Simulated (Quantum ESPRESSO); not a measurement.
## TePb2S: equation of state with LDA

Crystal: TePb2S.

```xyz
4
Lattice="4.4745 0.0000 0.0000 0.0000 4.4745 0.0000 0.0000 0.0000 6.3509" Properties=species:S:1:pos:R:3 pbc="T T T"
Pb    2.2372    2.2372    3.1754
Pb    0.0000    0.0000    0.0000
Te    2.2372    2.2372    0.0000
S     0.0000    0.0000    3.1754
```

The cell comes from a database or a generator and needn't be the stable form of this composition.

```yaml
Program: Quantum ESPRESSO 7.5
Task: equation of state
Functional: LDA
Potentials_or_basis: GBRV 1.5 LDA
Cutoff: 612 eV
Density_cutoff: 4898 eV
k_mesh: 6 × 6 × 4
Occupations: fermi-dirac, width 0.05 eV
Spin: no spin polarisation
Form_of_the_LDA_correlation: PZ81
Mixing_beta: 0.5
Most_SCF_iterations: 120
SCF_threshold: 8e-10 Ry
```

The equilibrium volume is 28.87 Å³/atom (rough: see the caveat) and the bulk modulus at fixed shape and positions is 53 GPa (rough).

Energy against volume, from the lowest point:
```tsv
volume (Å³/atom)	energy (meV/atom)
29.880	0.00
30.516	8.61
31.152	20.67
31.788	35.80
32.424	53.66
33.059	73.93
33.695	96.36
```

All runs of the series together: 5.1 min on 2 threads of Intel(R) Xeon(R) Platinum 8488C (Sapphire Rapids), on a shared host.

Caveat: the minimum lies near or beyond the end of the volumes run; the cell was scaled at fixed shape and fractional positions, which overstates the stiffness of a crystal with free parameters, most of all of layers and chains. Spin-orbit coupling is left out, which matters for the levels of Pb, Te.
